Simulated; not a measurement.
# Al3Pt2: a trial structure relaxed, part 2 of 2

The task: take a trial cell of Al3Pt2 to zero force and stress.

DFT PBE, scalar-relativistic, plane waves, PAW. The steps go on from the part before.

**4. Relaxation on the finer mesh**

The end of the coarse run is made exact in the group found at a tolerance of 0.06 Å and reduced to its primitive cell.

The input, input.yaml:

```yaml
crystal:
  lattice:
    - [4.245378587, 0.0, 0.0]
    - [-2.1226892935, 3.676605705, 0.0]
    - [0.0, 0.0, 5.2279474566]
  atoms:
    - { symbol: Al, position: [0.0, 0.0, 0.0] }
    - { symbol: Al, position: [0.3333333333, 0.6666666667, 0.6470349883] }
    - { symbol: Al, position: [0.6666666667, 0.3333333333, 0.3529650117] }
    - { symbol: Pt, position: [0.3333333333, 0.6666666667, 0.1672073595] }
    - { symbol: Pt, position: [0.6666666667, 0.3333333333, 0.8327926405] }
basis:
  ecutwfc: 420
kpoints:
  mp_grid: { grid: [12, 12, 8] }
hamiltonian:
  xc: pbe
scf:
  occupations: { method: gaussian, width: 0.1 }
output:
  forces: true
  stress: true
  eigenvalues: true
relax:
  adjacent_minimum: "off"
  f_tol: 0.01
  max_steps: 80
  cell: { stress_tol: 0.05 }
```

On the command line:

```sh
> dft run input.yaml --threads 1 --pin off --max-ram 2560MiB --backend cpu --events-out ev --progress --plain --runs-dir out
```

Output:

```text
Warning: RAYON_NUM_THREADS=1 ignored (pool sized by the plan → 1); use --threads N
Engine: dft, aarch64-unknown-linux-gnu
Pseudopotentials: kind: paw
Pseudopotential: Al, paw, valence charge 3, recommended cutoff 420 eV (normal), Al.paw
Pseudopotential: Pt, paw, valence charge 18, recommended cutoff 420 eV (normal), Pt.paw
Functional definition: PBE
  parameter kappa = 0.804
  parameter beta = 0.06672455060314922
  exchange = pbe_x(kappa = kappa, mu = beta*pi^2/3)
  correlation = pbe_c(beta = beta)
Crystal: 5 atoms, lattice volume = 81.601 Å³
Basis set: ecut = 420 eV, 1595 PW (Γ), exchange–correlation on 60×60×72 points (8 copies of the dense FFT grid, shifted against one another)
Bands: 28, of which v1, the nominal top of the filled ones, is band 23 counted from 1 (22 counted from 0)
Symmetry: 12 space group operations
Space group: P-3m1 (ITA 164), of the structure as read, at distance tolerance 4.3e-5 Å
k-points: 131 of 1152
Non-local potential: Al, projectors of the file, l = 0: 2, l = 1: 2, l = 2: 1
Non-local potential: Pt, projectors of the file, l = 0: 3, l = 1: 2, l = 2: 2, l = 3: 1
PAW form: soft (Blöchl's): semilocal exchange-correlation on the pseudo side does not see the compensation charge
PAW one-centre angular grid: Al, 110 points (default); XC on 64 Gauss nodes
PAW one-centre angular grid: Pt, 590 points (default); XC on 64 Gauss nodes
Initial density: superposition of atomic densities (neutral atoms: chi_scale 0, normalization atom), corrected by the library's trained network
Initial wavefunctions: pseudopotential atomic-orbital guess
Functional: x = pbe(κ = 0.804, μ = 0.2195149727645171), c = pbe(β = 0.06672455060314922)
SCF iter   1: F=—  HF=-26663.467770 eV  |F-HF|=—  |Δ(HF+E_count)|=         —  Δρ=4.13e-3  dr2=1.88e-2  ethr=1.77e-3  ⟨swp⟩=6.4  Hψ=16633  notcnv=0
preconditioner: auto → Kerker (q_TF=auto, 2.471 Å⁻¹)  [metal: Δε(μ)=0.009 eV  Ē_g=7.819 eV  σ=0.100 eV  W_gap=0.05  n_scr=22 (ndim 8)  ℏωp=22.1 eV  f_vac=0.005  D(μ)=1.11/eV (n_scr^D=2)]
SCF iter   2: F=—  HF=-26663.465696 eV  |F-HF|=—  |Δ(HF+E_count)|=   2.07e-3  Δρ=1.53e-3  dr2=1.65e-3  ethr=4.19e-5  ⟨swp⟩=2.3  Hψ=6522  notcnv=0
SCF iter   3: F=—  HF=-26663.465783 eV  |F-HF|=—  |Δ(HF+E_count)|=   8.69e-5  Δρ=7.28e-4  dr2=4.75e-4  ethr=3.67e-6  ⟨swp⟩=1.0  Hψ=3568  notcnv=0
SCF iter   4: F=—  HF=-26663.465772 eV  |F-HF|=—  |Δ(HF+E_count)|=   1.06e-5  Δρ=9.54e-5  dr2=8.20e-6  ethr=1.05e-6  ⟨swp⟩=2.1  Hψ=5165  notcnv=0
SCF iter   5: F=—  HF=-26663.465750 eV  |F-HF|=—  |Δ(HF+E_count)|=   2.25e-5  Δρ=2.61e-5  dr2=8.50e-7  ethr=1.82e-8  ⟨swp⟩=2.0  Hψ=5423  notcnv=0
SCF iter   6: F=-26663.465750 eV  HF=-26663.465750 eV  |F-HF|=2.59e-9  |Δ(HF+E_count)|=   3.71e-8  Δρ=4.99e-6  dr2=1.88e-8  ethr=2.22e-10  ⟨swp⟩=9.1  Hψ=17907  notcnv=0
SCF 1 converged in 6 iterations: F = -26663.465750 eV  dr2 = 1.88e-8
relax step   1: F+E_penalty+E_count = -26663.46574991 eV  Δ(F+E_penalty+E_count) = +0.000e0 eV  max|allowed force component| = 3.615e-2 eV/Å  Δτ_max = 0.0000 Å  P = -0.123 GPa  Ω = 81.601 Å³  (6 SCF iters, dr2 threshold 1.00e-7 eV, accepted)
Crystal: 5 atoms, lattice volume = 81.480 Å³
Initial density: handed on by an earlier stage of this run
Initial wavefunctions: those handed on with the density
iter 1 solved again at ethr=1.99e-7 eV; its pass at ethr=3.10e-3 eV (dr2=8.96e-5 eV) is discarded
SCF iter   1: F=—  HF=-26663.466005 eV  |F-HF|=—  |Δ(HF+E_count)|=         —  Δρ=3.93e-4  dr2=1.02e-4  ethr=1.99e-7  ⟨swp⟩=2.4  Hψ=17778  notcnv=0
preconditioner: auto → Kerker (q_TF=auto, 2.471 Å⁻¹)  [metal: Δε(μ)=0.003 eV  Ē_g=7.806 eV  σ=0.100 eV  W_gap=0.02  n_scr=22 (ndim 8)  ℏωp=22.2 eV  f_vac=0.004  D(μ)=1.15/eV (n_scr^D=2)]
SCF iter   2: F=—  HF=-26663.465958 eV  |F-HF|=—  |Δ(HF+E_count)|=   4.76e-5  Δρ=1.94e-4  dr2=2.13e-5  ethr=1.99e-7  ⟨swp⟩=2.5  Hψ=5503  notcnv=0
SCF iter   3: F=—  HF=-26663.465952 eV  |F-HF|=—  |Δ(HF+E_count)|=   5.51e-6  Δρ=5.91e-5  dr2=3.37e-6  ethr=4.72e-8  ⟨swp⟩=2.1  Hψ=5549  notcnv=0
SCF iter   4: F=—  HF=-26663.465951 eV  |F-HF|=—  |Δ(HF+E_count)|=   9.40e-7  Δρ=1.11e-5  dr2=3.85e-7  ethr=7.50e-9  ⟨swp⟩=2.7  Hψ=5553  notcnv=0
SCF iter   5: F=-26663.465951 eV  HF=-26663.465951 eV  |F-HF|=4.26e-10  |Δ(HF+E_count)|=   1.04e-7  Δρ=2.66e-6  dr2=8.02e-9  ethr=3.24e-10  ⟨swp⟩=4.7  Hψ=12970  notcnv=0
SCF 2 converged in 5 iterations: F = -26663.465951 eV  dr2 = 8.02e-9
relax step   2: F+E_penalty+E_count = -26663.46595112 eV  Δ(F+E_penalty+E_count) = -2.012e-4 eV  max|allowed force component| = 1.095e-2 eV/Å  Δτ_max = 0.0030 Å  P = +0.078 GPa  Ω = 81.480 Å³  energy of the carried Pulay correction = +4.665e-5 eV  (5 SCF iters, dr2 threshold 1.46e-7 eV, accepted)
Crystal: 5 atoms, lattice volume = 81.524 Å³
iter 1 solved again at ethr=2.45e-8 eV; its pass at ethr=3.10e-3 eV (dr2=1.10e-5 eV) is discarded
SCF iter   1: F=—  HF=-26663.465990 eV  |F-HF|=—  |Δ(HF+E_count)|=         —  Δρ=1.30e-4  dr2=1.28e-5  ethr=2.45e-8  ⟨swp⟩=2.5  Hψ=17629  notcnv=0
preconditioner: auto → Kerker (q_TF=auto, 2.471 Å⁻¹)  [metal: Δε(μ)=0.004 eV  Ē_g=7.803 eV  σ=0.100 eV  W_gap=0.02  n_scr=22 (ndim 8)  ℏωp=22.1 eV  f_vac=0.004  D(μ)=1.14/eV (n_scr^D=2)]
SCF iter   2: F=—  HF=-26663.465963 eV  |F-HF|=—  |Δ(HF+E_count)|=   2.71e-5  Δρ=6.39e-5  dr2=2.22e-6  ethr=2.45e-8  ⟨swp⟩=2.5  Hψ=5442  notcnv=0
SCF iter   3: F=—  HF=-26663.465963 eV  |F-HF|=—  |Δ(HF+E_count)|=   5.60e-7  Δρ=1.89e-5  dr2=2.12e-7  ethr=4.94e-9  ⟨swp⟩=2.6  Hψ=5479  notcnv=0
SCF iter   4: F=-26663.465963 eV  HF=-26663.465963 eV  |F-HF|=1.05e-8  |Δ(HF+E_count)|=   4.73e-8  Δρ=3.19e-6  dr2=1.71e-8  ethr=3.94e-11  ⟨swp⟩=3.5  Hψ=15456  notcnv=0
SCF 3 converged in 4 iterations: F = -26663.465963 eV  dr2 = 1.71e-8
relax step   3: F+E_penalty+E_count = -26663.46596268 eV  Δ(F+E_penalty+E_count) = -1.156e-5 eV  max|allowed force component| = 2.248e-3 eV/Å  Δτ_max = 0.0009 Å  P = +0.003 GPa  Ω = 81.524 Å³  energy of the carried Pulay correction = +2.988e-5 eV  (4 SCF iters, dr2 threshold 1.77e-8 eV, accepted)
Initial wavefunctions: pseudopotential atomic-orbital guess (no wavefunctions were taken with the density)
iter 1 solved again at ethr=9.82e-8 eV; its pass at ethr=3.10e-3 eV (dr2=4.42e-5 eV) is discarded
SCF iter   1: F=—  HF=-26663.465947 eV  |F-HF|=—  |Δ(HF+E_count)|=         —  Δρ=5.28e-6  dr2=1.50e-8  ethr=9.82e-8  ⟨swp⟩=3.5  Hψ=26531  notcnv=0
eigensolver tolerance schedule: the retry pair's looser diagonalisation over-reported the residual by 2946.89 of it (diagonalisation noise at 0.10 of the residual, at the tolerance the schedule requests for it); recorded, not acted on — ethr = c·dr2/N_el stays at c = 1.0e-1
preconditioner: auto → Kerker (q_TF=auto, 2.471 Å⁻¹)  [metal: Δε(μ)=0.004 eV  Ē_g=7.802 eV  σ=0.100 eV  W_gap=0.02  n_scr=22 (ndim 8)  ℏωp=22.1 eV  f_vac=0.004  D(μ)=1.14/eV (n_scr^D=2)]
SCF iter   2: F=—  HF=-26663.465926 eV  |F-HF|=—  |Δ(HF+E_count)|=   2.15e-5  Δρ=3.11e-6  dr2=1.25e-8  ethr=3.33e-11  ⟨swp⟩=3.0  Hψ=8368  notcnv=0
SCF iter   3: F=—  HF=-26663.465926 eV  |F-HF|=—  |Δ(HF+E_count)|=  7.82e-10  Δρ=1.86e-6  dr2=5.53e-9  ethr=2.79e-11  ⟨swp⟩=1.0  Hψ=3668  notcnv=0
SCF iter   4: F=—  HF=-26663.465926 eV  |F-HF|=—  |Δ(HF+E_count)|=  9.57e-10  Δρ=3.72e-7  dr2=1.60e-10  ethr=1.23e-11  ⟨swp⟩=2.1  Hψ=5287  notcnv=0
SCF iter   5: F=-26663.465926 eV  HF=-26663.465926 eV  |F-HF|=1.46e-11  |Δ(HF+E_count)|=  4.37e-11  Δρ=1.83e-7  dr2=3.24e-11  ethr=1.00e-12  ⟨swp⟩=5.1  Hψ=13493  notcnv=0
SCF 4 converged in 5 iterations: F = -26663.465926 eV  dr2 = 3.24e-11
relax step   4: F+E_penalty+E_count = -26663.46592595 eV  Δ(F+E_penalty+E_count) = +3.673e-5 eV  max|allowed force component| = 2.292e-3 eV/Å  Δτ_max = 0.0000 Å  P = +0.003 GPa  Ω = 81.524 Å³  stress off target by 1.80e-2 GPa  SCF on the basis re-selected at this cell (its energy is not comparable with the rows above)  (5 SCF iters)
basis re-selected at this cell: Δ(F+E_penalty+E_count) = +3.673e-5 eV, ΔP = -0.000 GPa vs the last step (what re-selecting the basis moved, of the pressure what is left beyond the Pulay correction that the steps carried, after the strain that the cell walked since its last selection, with what the two solves' SCF thresholds leave and, on support functions, any second-order correction that the steps lacked; it is no measure of the basis error at this ecutwfc). This SCF's stress stands 1.80e-2 GPa from its target on what of the cell is left free (relax.cell.stress_tol is 5.00e-2 GPa) and its largest allowed force component is 2.29e-3 eV/Å (relax.f_tol is 1.00e-2 eV/Å): within both
SCF converged after 5 iterations
Free energy (F): -26663.465926 eV
Harris-Foulkes:  -26663.465926 eV  (|F-HF|=1.46e-11)
Internal energy: -26663.460212 eV  (E = F + TS)
E sigma→0 (E₀):  -26663.463069 eV
Entropy (-TS):   -0.005714 eV (-1.143 meV/atom)
Fermi energy:    13.403718 eV
--- Per-component energies (eV) ---
  E_band       = -561.734793
  E_kinetic    = 1350.325187
  E_local      = -5292.861470  (includes V_loc(G=0)·N_el)
  E_nonlocal   = 424.759513
  E_hartree    = 2121.554270
  E_xc         = -647.070536
  E_vxc        = -698.350978  (∫ρ·V_xc dr)
  E_paw        = -20309.673069  (= ΣΔE_a)
  E_vpaw       = -588.715926  (= ΣTr[D̂ρ^β])
  E_aug_tail   = 0.000387  (compensation charges beyond the density's cutoff)
  E_ewald      = -4310.494494
  E_smearing   = -0.005714  (= −TS)
  E_closure    = -0.000000  (closes the sum)
  Σ components = -26663.465926   (vs F -26663.465926, Δ=0.00e0)
--- Forces (eV/Å), atoms counted from 1 ---
  atom   1  Al     0.00000000    -0.00000000     0.00000000
  atom   2  Al    -0.00000000    -0.00000000     0.00229216
  atom   3  Al     0.00000000     0.00000000    -0.00229216
  atom   4  Pt     0.00000000     0.00000000     0.00013850
  atom   5  Pt    -0.00000000    -0.00000000    -0.00013850
  max |Σ_I F_I| component: 1.85e-17 eV/Å
--- Stress (GPa, compression-positive) ---
       -0.005017      -0.000000       0.000000
       -0.000000      -0.005017       0.000000
       -0.000000       0.000000       0.017956
  P = ⅓ Tr σ = 0.0026 GPa (0.026 kbar)
--- Band table (eV; the first three rows and the last of 131) ---
  k-point 0: bands = ["-85.6220", "-85.6170", "-39.8931", "-39.8648", "-39.8648", "-39.8493", "-39.8225", "-39.8225", "2.5569", "6.4592", "7.6812", "7.7382", "7.7382", "8.3859", "8.3859", "9.4664", "9.4664", "10.6509", "10.6509", "10.7474", "11.2965", "14.8404", "14.8404", "16.3520", "17.3235", "17.3235", "17.3764", "18.8710"]
  k-point 1: bands = ["-85.6220", "-85.6170", "-39.8930", "-39.8648", "-39.8648", "-39.8494", "-39.8225", "-39.8225", "2.6432", "6.2836", "7.6131", "7.7083", "7.7083", "8.3716", "8.3716", "9.5281", "9.5281", "10.3033", "10.6550", "10.6550", "12.1620", "14.9130", "14.9130", "16.2217", "17.2677", "17.2677", "17.3170", "18.7542"]
  k-point 2: bands = ["-85.6220", "-85.6170", "-39.8928", "-39.8648", "-39.8648", "-39.8499", "-39.8225", "-39.8225", "2.8906", "5.7723", "7.5591", "7.6446", "7.6446", "8.3299", "8.3299", "9.6967", "9.6967", "9.9965", "10.6400", "10.6400", "13.5365", "15.1369", "15.1369", "15.9120", "17.0750", "17.0750", "17.1960", "18.4907"]
  k-point 130: bands = ["-85.6195", "-85.6195", "-39.8894", "-39.8894", "-39.8729", "-39.8266", "-39.8266", "-39.8166", "6.4841", "6.8009", "6.8009", "7.1464", "7.1464", "8.2139", "8.8670", "8.9330", "8.9330", "9.7340", "10.5418", "10.5418", "11.0047", "11.0047", "11.0630", "13.6696", "18.3435", "19.4703", "19.4703", "20.4695"]
--- Relaxed structure (3 steps of the walk, 3 accepted, 1 SCFs on fresh bases) ---
  F+E_penalty+E_count = -26663.46592595 eV   max|allowed force component| = 2.292e-3 eV/Å   (the final SCF, on the basis selected at the relaxed cell)
  cell:  # Å, volume = 81.5235 Å³
    - [4.242099248080431, -1.0053657208185177e-33, -5.496731652242257e-20]
    - [-2.1210496240402157, 3.6737657142125193, 3.6821120180557406e-21]
    - [-6.768919113372685e-20, -3.384459556688487e-20, 5.231071244905061]
  atoms:
    - { symbol: Al, position: [1.9209131452671178e-35, 2.726595296891943e-35, 8.295432817456938e-21] }
    - { symbol: Al, position: [0.3333333333333333, 0.6666666666666666, 0.6469129968257643] }
    - { symbol: Al, position: [0.6666666666666665, 0.3333333333333333, 0.35308700317423547] }
    - { symbol: Pt, position: [0.3333333333333333, 0.6666666666666666, 0.16681486311573282] }
    - { symbol: Pt, position: [0.6666666666666665, 0.3333333333333333, 0.8331851368842671] }
```

Wall time 48 s (1 thread of Arm Neoverse V2, shared host); peak memory 0.5 GiB.

Relaxation path:

```
step  energy from step 1 (eV/cell)  largest force component (eV/Å)  pressure (GPa)  volume (Å³)
   1                        0.0000                          0.0362           -0.12        81.60
   2                       -0.0002                          0.0110            0.08        81.48
   3                       -0.0002                          0.0022            0.00        81.52
   4                       -0.0002                          0.0023            0.00        81.52
```

Step 1 is the start. Step 4 repeats the geometry before it on a plane-wave basis chosen anew for that cell, so its energy need not be comparable with the rows above.

|  | before | after | change |
| --- | --- | --- | --- |
| a (Å) | 4.245 | 4.242 | -0.1 % |
| b (Å) | 4.245 | 4.242 | -0.1 % |
| c (Å) | 5.228 | 5.231 | +0.1 % |
| volume (Å³/atom) | 16.32 | 16.30 | -0.1 % |
| shortest distance (Å) | 2.509 | 2.511 | +0.1 % |
| space group (0.01 Å) | P-3m1 | P-3m1 | same |

Forces and stress were held to the start's 12 operations: a distortion of lower symmetry was not tested.

**5. Variant: n_extra_bands 2**

The input, input.yaml:

```yaml
crystal:
  lattice:
    - [4.2420992481, 0.0, 0.0]
    - [-2.121049624, 3.6737657142, 0.0]
    - [0.0, 0.0, 5.2310712449]
  atoms:
    - { symbol: Al, position: [0.0, 0.0, 0.0] }
    - { symbol: Al, position: [0.3333333333, 0.6666666667, 0.6469129968] }
    - { symbol: Al, position: [0.6666666667, 0.3333333333, 0.3530870032] }
    - { symbol: Pt, position: [0.3333333333, 0.6666666667, 0.1668148631] }
    - { symbol: Pt, position: [0.6666666667, 0.3333333333, 0.8331851369] }
basis:
  ecutwfc: 420
kpoints:
  mp_grid: { grid: [12, 12, 8] }
hamiltonian:
  xc: pbe
scf:
  occupations: { method: gaussian, width: 0.1 }
  n_extra_bands: 2
output:
  forces: true
  eigenvalues: true
  stress: true
```

On the command line:

```sh
> dft run input.yaml --threads 1 --pin off --max-ram 2560MiB --backend cpu --events-out ev --progress --plain --runs-dir out
```

Output:

```text
Warning: RAYON_NUM_THREADS=1 ignored (pool sized by the plan → 1); use --threads N
scf.n_extra_bands = 2 over 23 filled bands (N_el = 45.0): the run solves 25 bands
[... 9 set-up lines as earlier in the session ...]
Crystal: 5 atoms, lattice volume = 81.524 Å³
Basis set: ecut = 420 eV, 1595 PW (Γ), exchange–correlation on 60×60×72 points (8 copies of the dense FFT grid, shifted against one another)
Bands: 25, of which v1, the nominal top of the filled ones, is band 23 counted from 1 (22 counted from 0)
[... 2 set-up lines as earlier in the session ...]
k-points: 131 of 1152
[... 8 set-up lines as earlier in the session ...]
SCF iter   1: F=—  HF=-26663.467854 eV  |F-HF|=—  |Δ(HF+E_count)|=         —  Δρ=4.06e-3  dr2=1.80e-2  ethr=1.77e-3  ⟨swp⟩=5.8  Hψ=14050  notcnv=0
preconditioner: auto → Kerker (q_TF=auto, 2.471 Å⁻¹)  [metal: Δε(μ)=0.008 eV  Ē_g=6.556 eV  σ=0.100 eV  W_gap=0.04  n_scr=22 (ndim 8)  ℏωp=22.1 eV  f_vac=0.005  D(μ)=1.12/eV (n_scr^D=2)]
SCF iter   2: F=—  HF=-26663.465897 eV  |F-HF|=—  |Δ(HF+E_count)|=   1.96e-3  Δρ=1.55e-3  dr2=1.76e-3  ethr=4.01e-5  ⟨swp⟩=2.6  Hψ=6177  notcnv=0
SCF iter   3: F=—  HF=-26663.465965 eV  |F-HF|=—  |Δ(HF+E_count)|=   6.77e-5  Δρ=7.03e-4  dr2=4.48e-4  ethr=3.92e-6  ⟨swp⟩=1.4  Hψ=3784  notcnv=0
SCF iter   4: F=—  HF=-26663.465949 eV  |F-HF|=—  |Δ(HF+E_count)|=   1.54e-5  Δρ=9.12e-5  dr2=8.67e-6  ethr=9.95e-7  ⟨swp⟩=2.0  Hψ=5008  notcnv=0
SCF iter   5: F=—  HF=-26663.465926 eV  |F-HF|=—  |Δ(HF+E_count)|=   2.33e-5  Δρ=2.52e-5  dr2=6.87e-7  ethr=1.93e-8  ⟨swp⟩=2.0  Hψ=5181  notcnv=0
SCF iter   6: F=-26663.465926 eV  HF=-26663.465926 eV  |F-HF|=1.09e-8  |Δ(HF+E_count)|=   5.81e-9  Δρ=5.69e-6  dr2=2.83e-8  ethr=2.22e-10  ⟨swp⟩=6.7  Hψ=15199  notcnv=0
SCF 1 converged in 6 iterations: F = -26663.465926 eV  dr2 = 2.83e-8
SCF converged after 6 iterations
Free energy (F): -26663.465926 eV
Harris-Foulkes:  -26663.465926 eV  (|F-HF|=1.09e-8)
Internal energy: -26663.460212 eV  (E = F + TS)
E sigma→0 (E₀):  -26663.463069 eV
Entropy (-TS):   -0.005714 eV (-1.143 meV/atom)
Fermi energy:    13.403738 eV
--- Per-component energies (eV) ---
  E_band       = -561.731957
  E_kinetic    = 1350.322947
  E_local      = -5292.849733  (includes V_loc(G=0)·N_el)
  E_nonlocal   = 424.757047
  E_hartree    = 2121.545613
  E_xc         = -647.070364
  E_vxc        = -698.350776  (∫ρ·V_xc dr)
  E_paw        = -20309.671614  (= ΣΔE_a)
  E_vpaw       = -588.715050  (= ΣTr[D̂ρ^β])
  E_aug_tail   = 0.000387  (compensation charges beyond the density's cutoff)
  E_ewald      = -4310.494494
  E_smearing   = -0.005714  (= −TS)
  E_closure    = -0.000000  (closes the sum)
  Σ components = -26663.465926   (vs F -26663.465926, Δ=0.00e0)
--- Forces (eV/Å), atoms counted from 1 ---
  atom   1  Al     0.00000000     0.00000000     0.00000000
  atom   2  Al     0.00000000     0.00000000     0.00230713
  atom   3  Al    -0.00000000     0.00000000    -0.00230713
  atom   4  Pt    -0.00000000     0.00000000     0.00014009
  atom   5  Pt     0.00000000    -0.00000000    -0.00014009
  max |Σ_I F_I| component: 1.85e-17 eV/Å
--- Stress (GPa, compression-positive) ---
       -0.005078      -0.000000      -0.000000
       -0.000000      -0.005078       0.000000
       -0.000000       0.000000       0.018005
  P = ⅓ Tr σ = 0.0026 GPa (0.026 kbar)
--- Band table (eV; the first three rows and the last of 131) ---
  k-point 0: bands = ["-85.6218", "-85.6169", "-39.8930", "-39.8647", "-39.8647", "-39.8491", "-39.8224", "-39.8224", "2.5569", "6.4593", "7.6812", "7.7383", "7.7383", "8.3859", "8.3859", "9.4664", "9.4664", "10.6509", "10.6509", "10.7475", "11.2966", "14.8404", "14.8404", "16.3520", "17.3235"]
  k-point 1: bands = ["-85.6218", "-85.6169", "-39.8929", "-39.8647", "-39.8647", "-39.8493", "-39.8224", "-39.8224", "2.6432", "6.2836", "7.6131", "7.7083", "7.7083", "8.3717", "8.3717", "9.5281", "9.5281", "10.3033", "10.6551", "10.6551", "12.1621", "14.9131", "14.9131", "16.2217", "17.2677"]
  k-point 2: bands = ["-85.6218", "-85.6169", "-39.8927", "-39.8646", "-39.8646", "-39.8497", "-39.8224", "-39.8224", "2.8906", "5.7723", "7.5591", "7.6446", "7.6446", "8.3299", "8.3299", "9.6967", "9.6967", "9.9965", "10.6400", "10.6400", "13.5366", "15.1369", "15.1369", "15.9120", "17.0750"]
  k-point 130: bands = ["-85.6193", "-85.6193", "-39.8893", "-39.8893", "-39.8728", "-39.8264", "-39.8264", "-39.8165", "6.4841", "6.8009", "6.8009", "7.1464", "7.1464", "8.2140", "8.8671", "8.9330", "8.9330", "9.7340", "10.5418", "10.5418", "11.0047", "11.0047", "11.0631", "13.6696", "18.3435"]
```

It took 10 s on 1 thread of Arm Neoverse V2, shared host; peak memory 0.45 GiB.

| run | ending | energy change | pressure (GPa) | gap (eV) | force (eV/Å) | cycles | time |
| --- | --- | --- | --- | --- | --- | --- | --- |
| step 4 | converged | 0 | 0.0 | 0.00 | 0.00 | - | 48 s |
| variant | converged | 0.0 meV/atom | 0.0 | 0.00 | 0.00 | 6 | 10 s |

The changed band count doesn't alter the result here (within 0.5 meV/atom).

**6. Results**

The summary covers parts 1 to 2. Changes of volume or cell count from the first structure of part 1.

| quantity | value |
| --- | --- |
| symmetry at the end (tolerance 0.05 Å) | space group P-3m1 (No. 164) |
| conventional cell | a = 4.242 Å, b = 4.242 Å, c = 5.231 Å, α = 90.00°, β = 90.00°, γ = 120.00° |
| volume | 16.30 Å³/atom |
| energy over the elements | -0.98 eV/atom |
| gap on the mesh | none (metal) |

What this shows: The space group P-3m1 (No. 164) is kept, and the volume per atom grows by 2.5 % from the first guess. A negative formation energy is needed for stability but isn't enough; other structures and compounds were not set against it here. No finished test with a distortion of lower symmetry is shown, so the end may be a saddle point. The runs treat Pt without spin-orbit coupling.
